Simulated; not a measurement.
**CsO: short molecular dynamics**

This session takes CsO and sets out to follow short trajectories in a supercell.

Computed with an electronic-structure code (DFT PBE, scalar-relativistic, plane waves, PAW, unless a step's input says otherwise).

## Step 1: The starting structure

The structure is orthorhombic, space group Immm (No. 71). Conventional cell: a = 4.322 Å, b = 6.430 Å, c = 7.517 Å, α = 90.00°, β = 90.00°, γ = 90.00°. Cs (site symmetry mm2) is surrounded by 6 O at 2.97 to 3.08 Å. Around O (site symmetry m2m) lie 1 O at 1.54 Å.

Structure file:

```
CELL_PARAMETERS angstrom
4.32200 -6.43000 0.00000
4.32200 6.43000 0.00000
-4.32200 0.00000 7.51700
ATOMIC_POSITIONS crystal
Cs 0.12500 0.12500 0.25000
Cs 0.87500 0.37500 0.75000
Cs 0.62500 0.62500 0.25000
Cs 0.37500 0.87500 0.75000
Cs 0.37500 0.37500 0.75000
Cs 0.12500 0.62500 0.25000
Cs 0.87500 0.87500 0.75000
Cs 0.62500 0.12500 0.25000
O 0.69000 0.31000 0.00000
O 0.44000 0.56000 0.50000
O 0.19000 0.81000 0.00000
O 0.94000 0.06000 0.50000
O 0.81000 0.19000 0.00000
O 0.56000 0.44000 0.50000
O 0.31000 0.69000 0.00000
O 0.06000 0.94000 0.50000
```

No relaxation comes first: the listed cell is the starting point.

## Step 2: The perfect supercell on the trajectory's mesh

Input file input.yaml:

```yaml
crystal:
  lattice:
    - [4.322, -6.43, 0.0]
    - [4.322, 6.43, 0.0]
    - [-4.322, 0.0, 7.517]
  atoms:
    - { symbol: Cs, position: [0.125, 0.125, 0.25] }
    - { symbol: Cs, position: [0.875, 0.375, 0.75] }
    - { symbol: Cs, position: [0.625, 0.625, 0.25] }
    - { symbol: Cs, position: [0.375, 0.875, 0.75] }
    - { symbol: Cs, position: [0.375, 0.375, 0.75] }
    - { symbol: Cs, position: [0.125, 0.625, 0.25] }
    - { symbol: Cs, position: [0.875, 0.875, 0.75] }
    - { symbol: Cs, position: [0.625, 0.125, 0.25] }
    - { symbol: O, position: [0.69, 0.31, 0.0] }
    - { symbol: O, position: [0.44, 0.56, 0.5] }
    - { symbol: O, position: [0.19, 0.81, 0.0] }
    - { symbol: O, position: [0.94, 0.06, 0.5] }
    - { symbol: O, position: [0.81, 0.19, 0.0] }
    - { symbol: O, position: [0.56, 0.44, 0.5] }
    - { symbol: O, position: [0.31, 0.69, 0.0] }
    - { symbol: O, position: [0.06, 0.94, 0.5] }
  symmetry: { detect: false }
basis:
  ecutwfc: 420
kpoints:
  mp_grid: { grid: [2, 2, 2], shift: [0.5, 0.5, 0.5] }
hamiltonian:
  xc: pbe
scf:
  occupations: { method: gaussian, width: 0.1 }
output:
  forces: true
  stress: true
  eigenvalues: true
```

Launch:

```sh
$ dft run input.yaml --threads 4 --pin off --max-ram 5120MiB --backend cpu --events-out ev --progress --plain --runs-dir out
```

What it wrote, cut to the lines that bear on the results:

```text
Warning: RAYON_NUM_THREADS=4 ignored (pool sized by the plan → 4); use --threads N
[...]
Pseudopotentials: kind: paw
Pseudopotential: Cs, paw, valence charge 9, recommended cutoff 420 eV (normal), Cs.paw
Pseudopotential: O, paw, valence charge 6, recommended cutoff 420 eV (normal), O.paw
Functional definition: PBE
[...]
Crystal: 16 atoms, lattice volume = 417.802 Å³
Basis set: ecut = 420 eV, 8159 PW (Γ), exchange–correlation on 108×108×120 points (8 copies of the dense FFT grid, shifted against one another)
Bands: 76, of which v1, the nominal top of the filled ones, is band 60 counted from 1 (59 counted from 0)
Symmetry: 1 space group operations
k-points: 4 of 8 (time reversal used)
[...]
SCF iter   1: F=—  HF=-49901.723072 eV  |F-HF|=—  |Δ(HF+E_count)|=         —  Δρ=2.36e-3  dr2=1.98e-2  ethr=1.77e-3  ⟨swp⟩=10.5  Hψ=1552  notcnv=0
[...]
SCF iter   9: F=-49901.727752 eV  HF=-49901.727752 eV  |F-HF|=3.03e-8  |Δ(HF+E_count)|=   3.47e-7  Δρ=2.20e-6  dr2=2.82e-8  ethr=8.33e-11  ⟨swp⟩=6.8  Hψ=1145  notcnv=0
[...]
SCF converged after 9 iterations
Free energy (F): -49901.727752 eV
[...]
E sigma→0 (E₀):  -49901.727752 eV
Fermi energy:    7.677222 eV
[...]
--- Forces (eV/Å), atoms counted from 1 ---
  atom   1  Cs     0.00000002     0.00000350     0.12886240
  atom   2  Cs     0.00000015    -0.00000320     0.12886177
  atom   3  Cs    -0.00000008     0.00000314     0.12886102
  atom   4  Cs     0.00000011    -0.00000307     0.12886157
  atom   5  Cs    -0.00000017     0.00000340    -0.12886111
  atom   6  Cs    -0.00000061    -0.00000310    -0.12886186
  atom   7  Cs    -0.00000007     0.00000316    -0.12886208
  atom   8  Cs     0.00000046    -0.00000321    -0.12886192
[...]
--- Stress (GPa, compression-positive) ---
        0.909278      -0.000000       0.000000
       -0.000000      -0.138450       0.000000
        0.000000       0.000000       1.070553
  P = ⅓ Tr σ = 0.6138 GPa (6.138 kbar)
--- Band table (eV) ---
[...]
```

Run time: 6.9 s. Hardware: 4 threads of Arm Neoverse N1, shared host; peak memory 0.98 GiB.

## Step 3: A trajectory at 450 K

31 steps of 4 fs with a Langevin thermostat, velocities drawn for 450 K, at 1.01 times the reference volume.

Changes to input.yaml since step 2:

```diff
@@ -2,5 +2,5 @@
   lattice:
-    - [4.322, -6.43, 0.0]
-    - [4.322, 6.43, 0.0]
-    - [-4.322, 0.0, 7.517]
+    - [4.3363589095, -6.4513622832, 0.0]
+    - [4.3363589095, 6.4513622832, 0.0]
+    - [-4.3363589095, 0.0, 7.5419736054]
   atoms:
@@ -22,3 +22,2 @@
     - { symbol: O, position: [0.06, 0.94, 0.5] }
-  symmetry: { detect: false }
 basis:
@@ -30,3 +29,5 @@
 scf:
-  occupations: { method: gaussian, width: 0.1 }
+  occupations: { method: fermi_dirac, width: 0.0388 }
+  lower_state_search: "off"
+  convergence: { dr2_threshold: 1.0e-07 }
 output:
@@ -34,2 +35,9 @@
   stress: true
-  eigenvalues: true
+md:
+  timestep: 4.0
+  n_steps: 31
+  ensemble: nvt_langevin
+  temperature: 450.0
+  initial_velocities: maxwell_boltzmann
+  seed: 71003
+  friction: 0.005
```

Launch:

```sh
$ dft run input.yaml --threads 4 --pin off --max-ram 5120MiB --backend cpu --events-out ev --progress --plain --runs-dir out
```

What it wrote, cut to the lines that bear on the results:

```text
Warning: md: disabling space-group detection — thermal motion breaks the input geometry's symmetry, so no spatial operation reduces the k-mesh or symmetrises the density; time reversal is kept, so that k and −k are solved as one point where they differ and the mesh holds both, and exact [...]
Warning: output.stress: scf.convergence.dr2_threshold = 1e-7 eV (the SCF's general default) is looser than the 1.6e-9 eV advised for a printed stress (1e-10 eV for each atom of the cell: 16). What an SCF threshold leaves in a stress goes as its square root, and in the free energy as the [...]
Warning: RAYON_NUM_THREADS=4 ignored (pool sized by the plan → 4); use --threads N
[...]
[... 4 set-up lines as earlier in the session ...]
[...]
Crystal: 16 atoms, lattice volume = 421.980 Å³
Basis set: ecut = 420 eV, 8247 PW (Γ), exchange–correlation on 108×108×120 points (8 copies of the dense FFT grid, shifted against one another)
Bands: 76, of which v1, the nominal top of the filled ones, is band 60 counted from 1 (59 counted from 0)
[... 1 set-up line as earlier in the session ...]
k-points: 4 of 8 (time reversal used)
[...]
SCF iter   1: F=—  HF=-49901.735247 eV  |F-HF|=—  |Δ(HF+E_count)|=         —  Δρ=2.34e-3  dr2=2.20e-2  ethr=1.77e-3  ⟨swp⟩=9.8  Hψ=1515  notcnv=0  defer=1
[...]
md step     0: t =     0.00 fs  T =   421.9 K  F+E_penalty+E_count = -49901.73965462 eV  E_kin = 0.872505 eV  P_inst = 0.5095 GPa  (8 SCF iters)
[...]
md step     4: t =    16.00 fs  T =   355.4 K  F+E_penalty+E_count = -49901.61618943 eV  E_kin = 0.735009 eV  P_inst = 1.0060 GPa  (9 SCF iters)
md step     5: t =    20.00 fs  T =   350.2 K  F+E_penalty+E_count = -49901.62044868 eV  E_kin = 0.724183 eV  P_inst = 1.2154 GPa  (7 SCF iters)
```

## Step 4: The log goes on: dynamics (nvt_langevin) at 450 K, volume x 1.01

Output, continued, cut to the lines that bear on the results:

```text
md step     6: t =    24.00 fs  T =   347.2 K  F+E_penalty+E_count = -49901.55582326 eV  E_kin = 0.718052 eV  P_inst = 1.4546 GPa  (8 SCF iters)
[...]
md step    12: t =    48.00 fs  T =   294.4 K  F+E_penalty+E_count = -49901.22577957 eV  E_kin = 0.608801 eV  P_inst = 0.8125 GPa  (8 SCF iters)
[...]
md step    18: t =    72.00 fs  T =   355.3 K  F+E_penalty+E_count = -49901.06566594 eV  E_kin = 0.734822 eV  P_inst = 1.9377 GPa  (8 SCF iters)
[...]
md step    24: t =    96.00 fs  T =   327.3 K  F+E_penalty+E_count = -49900.92649569 eV  E_kin = 0.676919 eV  P_inst = 1.2135 GPa  (8 SCF iters)
[...]
md step    30: t =   120.00 fs  T =   379.8 K  F+E_penalty+E_count = -49901.07742520 eV  E_kin = 0.785567 eV  P_inst = 1.7291 GPa  (9 SCF iters)
[...]
SCF converged after 10 iterations
Free energy (F): -49901.177172 eV
[...]
E sigma→0 (E₀):  -49901.177172 eV
Fermi energy:    7.633498 eV
[...]
--- Forces (eV/Å), atoms counted from 1 ---
  atom   1  Cs     0.21478415     0.46644513     0.60673339
  atom   2  Cs    -0.49164224    -0.05822594     0.03471920
  atom   3  Cs    -0.11052649     0.13703634     0.03661595
  atom   4  Cs     0.72645177     0.49289385    -0.39735205
  atom   5  Cs     0.20306893     0.17313313    -0.31220336
  atom   6  Cs    -0.55463070    -0.47027328     0.06554544
  atom   7  Cs     0.15099530     0.21384145    -0.45487303
  atom   8  Cs     0.05438280    -0.34544341    -0.10793930
[...]
--- Stress (GPa, compression-positive) ---
        1.257114      -0.062123      -0.143970
       -0.062124       1.046211      -0.232314
       -0.143970      -0.232315       1.296797
  P = ⅓ Tr σ = 1.2000 GPa (12.000 kbar)
--- Band table (eV) ---
[...]
--- MD trajectory: 31 steps, t = 0.0 → 124.0 fs ---
  final state: T = 466.3 K   F+E_penalty+E_count = -49901.17717162 eV   E_kin = 0.964438 eV
```

It took 4.2 min on 4 threads of Arm Neoverse N1, shared host; peak memory 1.1 GiB.

## Step 5: The trajectory in numbers

Step by step (energy changes from step 0; pressure with its kinetic part):

```
time (fs)  T (K)  potential (meV/atom)  pressure (GPa)
      0.0    422                   0.0             0.5
      4.0    404                   2.3             0.5
      8.0    385                   5.8             0.6
     12.0    347                   8.2             0.8
     16.0    355                   7.7             1.0
     20.0    350                   7.5             1.2
     24.0    347                  11.5             1.5
     28.0    309                  19.4             1.6
     32.0    304                  23.4             1.6
     36.0    326                  21.4             1.3
     40.0    318                  21.5             1.0
     44.0    296                  26.5             0.8
     48.0    294                  32.1             0.8
     52.0    296                  34.6             0.9
     56.0    337                  32.4             1.2
     60.0    412                  28.6             1.5
     64.0    452                  28.8             1.8
     68.0    379                  35.5             1.9
     72.0    355                  42.1             1.9
     76.0    365                  42.4             1.7
     80.0    359                  40.4             1.4
     84.0    347                  41.9             1.1
     88.0    328                  46.6             1.0
     92.0    309                  51.1             1.1
     96.0    327                  50.8             1.2
    100.0    335                  45.1             1.4
    104.0    403                  39.1             1.6
    108.0    427                  39.1             1.9
    112.0    360                  46.2             2.0
    116.0    332                  48.9             2.0
    120.0    380                  41.4             1.7
    124.0    466                  35.2             1.4
```

Positions and forces at chosen times:

```xyz
16
Lattice="4.336 -6.451 0.000 4.336 6.451 0.000 -4.336 0.000 7.542" Properties=species:S:1:pos:R:3:forces:R:3 pbc="T T T" time_fs=84.0 T_K=347
Cs   -0.045    0.015    1.825    0.185    0.440    0.682
Cs    2.353   -3.103    5.588   -0.440   -0.432    0.169
Cs    4.372    0.097    1.926   -0.085   -0.053    0.334
Cs    1.951    3.006    5.625    0.902    0.180   -0.470
Cs   -0.174   -0.124    5.818   -0.094    0.042   -0.376
Cs    2.395    3.424    1.801   -0.336   -0.355    0.135
Cs    4.215   -0.061    5.748    0.391    0.398   -0.305
Cs    2.254   -3.053    1.813    0.289   -0.266    0.150
O     4.505   -2.429    0.132   -0.035   -0.552   -0.231
O     2.266    0.813    3.879   -0.561   -0.720   -0.154
O     4.668    3.937   -0.096   -1.010   -0.323    0.463
O     2.002   -5.595    3.804    0.386   -0.828    0.106
O     4.480   -3.961   -0.016    0.033    0.564    0.146
O     1.995   -0.697    3.993    0.339    0.482   -0.328
O     4.431    2.427    0.077    0.210    0.647   -0.092
O     2.128    5.754    3.865   -0.176    0.777   -0.229
16
Lattice="4.336 -6.451 0.000 4.336 6.451 0.000 -4.336 0.000 7.542" Properties=species:S:1:pos:R:3:forces:R:3 pbc="T T T" time_fs=124.0 T_K=466
Cs   -0.063    0.080    1.840    0.215    0.466    0.607
Cs    2.372   -3.171    5.559   -0.492   -0.058    0.035
Cs    4.390    0.129    2.002   -0.111    0.137    0.037
Cs    1.951    2.943    5.602    0.726    0.493   -0.397
Cs   -0.272   -0.211    5.778    0.203    0.173   -0.312
Cs    2.497    3.486    1.809   -0.555   -0.470    0.066
Cs    4.207    0.039    5.792    0.151    0.214   -0.455
Cs    2.326   -2.950    1.791    0.054   -0.345   -0.108
O     4.556   -2.373    0.075   -0.017   -0.452   -0.089
O     2.094    0.802    3.791   -0.063   -0.837   -0.053
O     4.481    4.080   -0.060    0.035    0.148   -0.112
O     2.126   -5.541    3.836   -0.061   -0.166    0.055
O     4.520   -3.892   -0.073   -0.033    0.350    0.159
O     2.112   -0.741    3.699   -0.071    0.754    0.011
O     4.424    2.593   -0.168   -0.236   -0.313    0.725
O     1.984    5.860    3.889    0.254   -0.091   -0.167
```

Pair distribution functions g(r) over the second half, up to half the cell's height:

```
r (Å)   O-O  Cs-O
 1.25   0.0   0.0
 1.35   0.4   0.0
 1.45  10.3   0.0
 1.55   7.4   0.0
 1.65   0.7   0.0
 1.75   0.0   0.0
 1.85   0.0   0.0
 1.95   0.0   0.0
 2.05   0.0   0.0
 2.15   0.0   0.0
 2.25   0.0   0.0
 2.35   0.0   0.0
 2.45   0.0   0.0
 2.55   0.0   0.2
 2.65   0.0   0.7
 2.75   0.0   1.1
 2.85   0.0   5.1
 2.95   0.0   6.1
 3.05   0.0   6.7
 3.15   0.0   4.0
```

## Step 6: What came out

| quantity | value |
| --- | --- |
| mean temperature, second half (450 K run) | 370 K, spread 44 K |
| mean pressure, second half (450 K run) | 1.6 GPa |
| mean potential energy above the perfect cell (450 K run) | 41 meV/atom |
| mean square move, first to last frame (450 K run) | Cs 0.09, O 0.03 Å² |

In words: Over the second half of the 450 K run the temperature averages 370 K, with a standard deviation of 44 K. Among the stored frames no atom gets farther than 0.4 Å from its first place (drift of the whole removed), against a shortest distance of 1.55 Å, so within this short run the atoms stay near their sites. The time step is on the long side for these atoms. Runs this short are not equilibrated, so the means are rough.
